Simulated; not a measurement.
# CH3Cl2Sc: a spread of methods and bases, part 2 of 2

Gaussian basis; the settings change from run to run. The steps go on from the part before.

**6. wPBEh/def2-TZVPD**

Set apart from the defaults: charge +1, multiplicity 2.

File in.yaml:

```yaml
crystal:
  periodic: [false, false, false]
  atoms:
    - {symbol: C, position_ang: [-0.204780, 1.011028, -0.007393]}
    - {symbol: Sc, position_ang: [0.211149, -1.087485, 0.028931]}
    - {symbol: Cl, position_ang: [2.039011, -1.728271, 1.255026]}
    - {symbol: Cl, position_ang: [-1.214702, -2.403997, -1.190752]}
    - {symbol: H, position_ang: [-1.281916, 1.210080, -0.056609]}
    - {symbol: H, position_ang: [0.204747, 1.527670, 0.868115]}
    - {symbol: H, position_ang: [0.246490, 1.470975, -0.897328]}
basis:
  gaussian: {orbitals: def2-TZVPD}
total_charge: 1
magnetization: {spin_polarized: true, initial_magnetization: 1}
hamiltonian: {xc: {name: wPBEh}}
output: {forces: true}
```

The run is started by

```sh
$ dft run in.yaml --threads 4 --pin off --events-out ev --progress --plain --max-ram 10444MiB
```

Output, cut to the lines that bear on the results:

```text
Functional definition: wPBEh
  name "wPBEh"
  cite "Heyd, Scuseria & Ernzerhof, J. Chem. Phys. 118, 8207 (2003) doi:10.1063/1.1564060"
  cite "Krukau, Vydrov, Izmaylov & Scuseria, J. Chem. Phys. 125, 224106 (2006) doi:10.1063/1.2404663"
  cite "Heyd & Scuseria, J. Chem. Phys. 120, 7274 (2004) doi:10.1063/1.1668634"
  cite "Ernzerhof & Perdew, J. Chem. Phys. 109, 3313 (1998) doi:10.1063/1.476928"
  cite "Perdew, Burke & Ernzerhof, Phys. Rev. Lett. 77, 3865 (1996) doi:10.1103/PhysRevLett.77.3865"
  parent pbe
[...]
1503 factors; their error is unknown
143 factors; integrals over basis functions are off by at most 2.8e-6 eV
[...]
mean field -46813.93790880 eV, -1720.3804865215 hartree, gradient 6.7e-5 eV, S^2 0.754349; 6 other end points of the search recorded, 0 dependent functions left out
[...]
reference -46813.93797878 eV, -1720.3804890933 hartree; 32, 31 occupied and 172, 173 virtual orbitals, 1503 factors
Total energy: -46813.93797878 eV, -1720.3804890933 hartree
Atom 0 at    -0.204780     1.011028    -0.007393 Å, force    -0.922566     4.784821    -0.155163 eV/Å
Atom 1 at     0.211149    -1.087485     0.028931 Å, force     0.556873    -2.764464     0.033796 eV/Å
Atom 2 at     2.039011    -1.728271     1.255026 Å, force    -0.926573     0.252127    -0.634119 eV/Å
Atom 3 at    -1.214702    -2.403997    -1.190752 Å, force     0.752287     0.602571     0.628046 eV/Å
Atom 4 at    -1.281916     1.210080    -0.056609 Å, force    -0.284294    -1.045926     0.025372 eV/Å
Atom 5 at     0.204747     1.527670     0.868115 Å, force     0.405528    -0.897759     0.455675 eV/Å
Atom 6 at     0.246490     1.470975    -0.897328 Å, force     0.418744    -0.931370    -0.353607 eV/Å
Dipole moment:    -0.292970     1.446518    -0.014905 e Å
```

It took 11 s on 4 threads of Intel Xeon Platinum 8488C, shared host; peak memory 1.2 GiB.

Largest force 4.875 eV/Å, ⟨S²⟩ 0.754.

**7. PBE/STO-3G**

Edit in.yaml of step 6 so:

```diff
@@ -11,6 +11,4 @@
 basis:
-  gaussian: {orbitals: def2-TZVPD}
-total_charge: 1
-magnetization: {spin_polarized: true, initial_magnetization: 1}
-hamiltonian: {xc: {name: wPBEh}}
+  gaussian: {orbitals: STO-3G}
+hamiltonian: {xc: {name: PBE}}
 output: {forces: true}
```

Same command.

Output, cut to the lines that bear on the results:

```text
Functional definition: PBE
  name "PBE"
  cite "Perdew, Burke & Ernzerhof, Phys. Rev. Lett. 77, 3865 (1996) doi:10.1103/PhysRevLett.77.3865"
  parent pbe
[...]
528 factors; integrals over basis functions are off by at most 1.1e-4 eV
[...]
mean field -46321.73225202 eV, -1702.2922622637 hartree, gradient 1.9e-5 eV, S^2 0.000000; 0 other end points of the search recorded, 0 dependent functions left out
[...]
reference -46321.73229135 eV, -1702.2922637091 hartree; 32, 32 occupied and 12, 12 virtual orbitals, 528 factors
Total energy: -46321.73229135 eV, -1702.2922637091 hartree
Atom 0 at    -0.204780     1.011028    -0.007393 Å, force    -0.215884     1.107593    -0.027697 eV/Å
Atom 1 at     0.211149    -1.087485     0.028931 Å, force     0.284393    -1.476390     0.055105 eV/Å
Atom 2 at     2.039011    -1.728271     1.255026 Å, force     0.553862    -0.256762     0.358525 eV/Å
Atom 3 at    -1.214702    -2.403997    -1.190752 Å, force    -0.407952    -0.456539    -0.364567 eV/Å
Atom 4 at    -1.281916     1.210080    -0.056609 Å, force    -0.472378     0.282199    -0.019971 eV/Å
Atom 5 at     0.204747     1.527670     0.868115 Å, force     0.122276     0.411078     0.349748 eV/Å
Atom 6 at     0.246490     1.470975    -0.897328 Å, force     0.135684     0.388822    -0.351144 eV/Å
Dipole moment:    -0.052569     0.247690    -0.001889 e Å
```

It took 0.5 s on 4 threads of Intel Xeon Platinum 8488C, shared host.

Largest force 1.505 eV/Å, dipole 1.22 D.

**8. PBE0-DH/ANO-RCC-VTZP**

This run has a point charge of 2.00 e beside it, the search for lower states set to light.

Edit in.yaml of step 7 so:

```diff
@@ -11,4 +11,5 @@
 basis:
-  gaussian: {orbitals: STO-3G}
-hamiltonian: {xc: {name: PBE}}
+  gaussian: {orbitals: ANO-RCC-VTZP, point_charges: [{charge: 2.00, position_ang: [5.988, 0.580, -0.297]}]}
+hamiltonian: {xc: {name: PBE0-DH}}
+scf: {lower_state_search: light}
 output: {forces: true}
```

Same command.

Output, cut to the lines that bear on the results:

```text
Functional definition: PBE0-DH
  name "PBE0-DH"
  cite "Brémond & Adamo, J. Chem. Phys. 135, 024106 (2011) doi:10.1063/1.3604569"
  cite "Perdew, Burke & Ernzerhof, Phys. Rev. Lett. 77, 3865 (1996) doi:10.1103/PhysRevLett.77.3865"
[...]
1289 factors; integrals over basis functions are off by at most 1.2e-3 eV
[...]
mean field -46992.59737999 eV, -1726.9461009879 hartree, gradient 1.4e-6 eV, S^2 0.000000; 0 other end points of the search recorded, 0 dependent functions left out
16 core orbitals not correlated: weight in the atoms' cores, before any rotation towards them, 1.000 or more for the frozen orbitals, at most 0.000 for the correlated occupied ones
reference -46992.59741393 eV, -1726.9461022354 hartree; 16, 16 occupied and 167, 167 virtual orbitals, 1289 factors
second order -30.95315394 eV of doubles, -0.00000000 eV of singles
[...]
Total energy: -46996.46655817 eV, -1727.0882906637 hartree
Relativity: scalar
Atom 0 at    -0.204780     1.011028    -0.007393 Å, force     0.311774     0.004493    -0.047391 eV/Å
Atom 1 at     0.211149    -1.087485     0.028931 Å, force    -1.544995    -0.318453    -0.383082 eV/Å
Atom 2 at     2.039011    -1.728271     1.255026 Å, force     0.952449     0.123633     0.037762 eV/Å
Atom 3 at    -1.214702    -2.403997    -1.190752 Å, force     0.480090     0.351810     0.261295 eV/Å
Atom 4 at    -1.281916     1.210080    -0.056609 Å, force     0.199299    -0.049150    -0.003539 eV/Å
Atom 5 at     0.204747     1.527670     0.868115 Å, force    -0.116080    -0.010924    -0.069679 eV/Å
Atom 6 at     0.246490     1.470975    -0.897328 Å, force    -0.129519     0.040130     0.048375 eV/Å
Dipole moment:    -0.604127     0.158797    -0.033753 e Å
```

It took 18 s on 4 threads of Intel Xeon Platinum 8488C, shared host; peak memory 0.81 GiB.

Largest force 1.623 eV/Å, dipole 3.00 D.

**9. revPBE0/STO-3G**

Edit in.yaml of step 8 so:

```diff
@@ -11,5 +11,3 @@
 basis:
-  gaussian: {orbitals: ANO-RCC-VTZP, point_charges: [{charge: 2.00, position_ang: [5.988, 0.580, -0.297]}]}
-hamiltonian: {xc: {name: PBE0-DH}}
-scf: {lower_state_search: light}
-output: {forces: true}
+  gaussian: {orbitals: STO-3G}
+hamiltonian: {xc: {name: revPBE0}}
```

The command is unchanged.

Output:

```text
Functional definition: revPBE0
  name "revPBE0"
  cite "Zhang & Yang, Phys. Rev. Lett. 80, 890 (1998) doi:10.1103/PhysRevLett.80.890"
  cite "Adamo & Barone, J. Chem. Phys. 110, 6158 (1999) doi:10.1063/1.478522"
  cite "Perdew, Burke & Ernzerhof, Phys. Rev. Lett. 77, 3865 (1996) doi:10.1103/PhysRevLett.77.3865"
  parameter a = 0.25
  parameter kappa = 1.245
  parameter beta = 0.06672455060314922
  exchange = (1 - a)*pbe_x(kappa = kappa, mu = beta*pi^2/3) + a*exact_x
  correlation = pbe_c(beta = beta)
528 factors; integrals over basis functions are off by at most 1.1e-4 eV
mean field evaluation 1: about -46335.9167 eV, gradient 1.4e1 eV
mean field evaluation 2: about -46336.1943 eV, gradient 1.3e1 eV
mean field evaluation 4: about -46336.8986 eV, gradient 3.2e-1 eV
mean field evaluation 8: about -46336.8788 eV, gradient 4.3e-3 eV
mean field -46336.87876714 eV, -1702.8488864277 hartree, gradient 2.7e-5 eV, S^2 0.000000; 0 other end points of the search recorded, 0 dependent functions left out
reference -46336.87880385 eV, -1702.8488877769 hartree; 32, 32 occupied and 12, 12 virtual orbitals, 528 factors
Total energy: -46336.87880385 eV, -1702.8488877769 hartree
```

Run time: 0.4 s. Hardware: 4 threads of Intel Xeon Platinum 8488C, shared host.

**10. wB97X/cc-pVTZ-DK**

This run has a grid of angular degree 47, the search for lower states set to light.

Edit in.yaml of step 9 so:

```diff
@@ -11,3 +11,4 @@
 basis:
-  gaussian: {orbitals: STO-3G}
-hamiltonian: {xc: {name: revPBE0}}
+  gaussian: {orbitals: cc-pVTZ-DK, final_grid: {core_spheres: 20, valence_spheres: 16, degree: 47}}
+hamiltonian: {xc: {name: wB97X}}
+scf: {lower_state_search: light}
```

Same command.

Output, cut to the lines that bear on the results:

```text
Functional definition: wB97X
  name "wB97X"
  cite "Chai & Head-Gordon, J. Chem. Phys. 128, 084106 (2008) doi:10.1063/1.2834918"
  cite "Becke, J. Chem. Phys. 107, 8554 (1997) doi:10.1063/1.475007"
[...]
  # The coefficients of nought are those of the uniform gas.
[...]
      + exact_x_lr(omega)
[...]
      + integral(e_c_pw_opposite_spin*poly(b97_u_opposite, 1, cos1, cos2, cos3, cos4))
1402 factors; their error is unknown
303 factors; integrals over basis functions are off by at most 8.2e-5 eV
[...]
mean field -47012.21278389 eV, -1727.6669537857 hartree, gradient 7.2e-5 eV, S^2 0.000000; 0 other end points of the search recorded, 0 dependent functions left out
reference -47012.21273080 eV, -1727.6669518347 hartree; 32, 32 occupied and 176, 176 virtual orbitals, 1402 factors
Total energy: -47012.21273080 eV, -1727.6669518347 hartree
Relativity: scalar
```

Wall time 4.3 s (4 threads of Intel Xeon Platinum 8488C, shared host); peak memory 0.59 GiB.

**11. The runs in one table**

| level | charge | multiplicity | geometry | functions | energy (eV) | time |
| --- | --- | --- | --- | --- | --- | --- |
| B3LYP/def2-TZVPD | 0 | 1 | relaxed | 204 | -46838.619 | 2.2 s |
| r2SCANh/cc-pVTZ | 0 | 1 | relaxed | 208 | -46834.225 | 26 s |
| rPW86-PBE/def2-TZVPP | 0 | 1 | scaled | 221 | -46868.818 | 10 s |
| HSE06/cc-pVDZ | 1 | 2 | relaxed | 108 | -46811.075 | 5.5 s |
| wPBEh/def2-TZVPD | 1 | 2 | relaxed | 204 | -46813.938 | 11 s |
| PBE/STO-3G | 0 | 1 | relaxed | 44 | -46321.732 | 0.5 s |
| PBE0-DH/ANO-RCC-VTZP | 0 | 1 | relaxed, point charge | 199 | -46996.467 | 18 s |
| revPBE0/STO-3G | 0 | 1 | relaxed | 44 | -46336.879 | 0.4 s |
| wB97X/cc-pVTZ-DK | 0 | 1 | relaxed | 208 | -47012.213 | 4.3 s |

**12. Results**

The summary covers parts 1 to 2.

```
                                         quantity                  value
                                             runs                      9
                                         quickest  revPBE0/STO-3G, 0.4 s
                                          slowest  r2SCANh/cc-pVTZ, 26 s
spread of total energies, same state and geometry               690.5 eV
                  dipole, same state and geometry         1.22 to 1.50 D
```

Run time spans a factor of 65, from revPBE0/STO-3G to r2SCANh/cc-pVTZ. The jobs differ in tasks and options as well as level. Total energies at one charge and spin differ by 690 eV between levels, so only differences within one level mean anything. Some of these runs are scalar-relativistic and others not, which shifts the totals of all-electron atoms past neon by several eV an atom and more; core potentials, where a basis has them, take the core out of the total altogether. At the PBE0-D4/def2-TZVP geometry and in the same state, the sound runs without point charges leave forces up to 1.50 eV/Å (PBE/STO-3G), against 4.2 eV/Å where the atoms were moved. At that geometry and state the dipole changes by 24 % between the lowest and highest value.
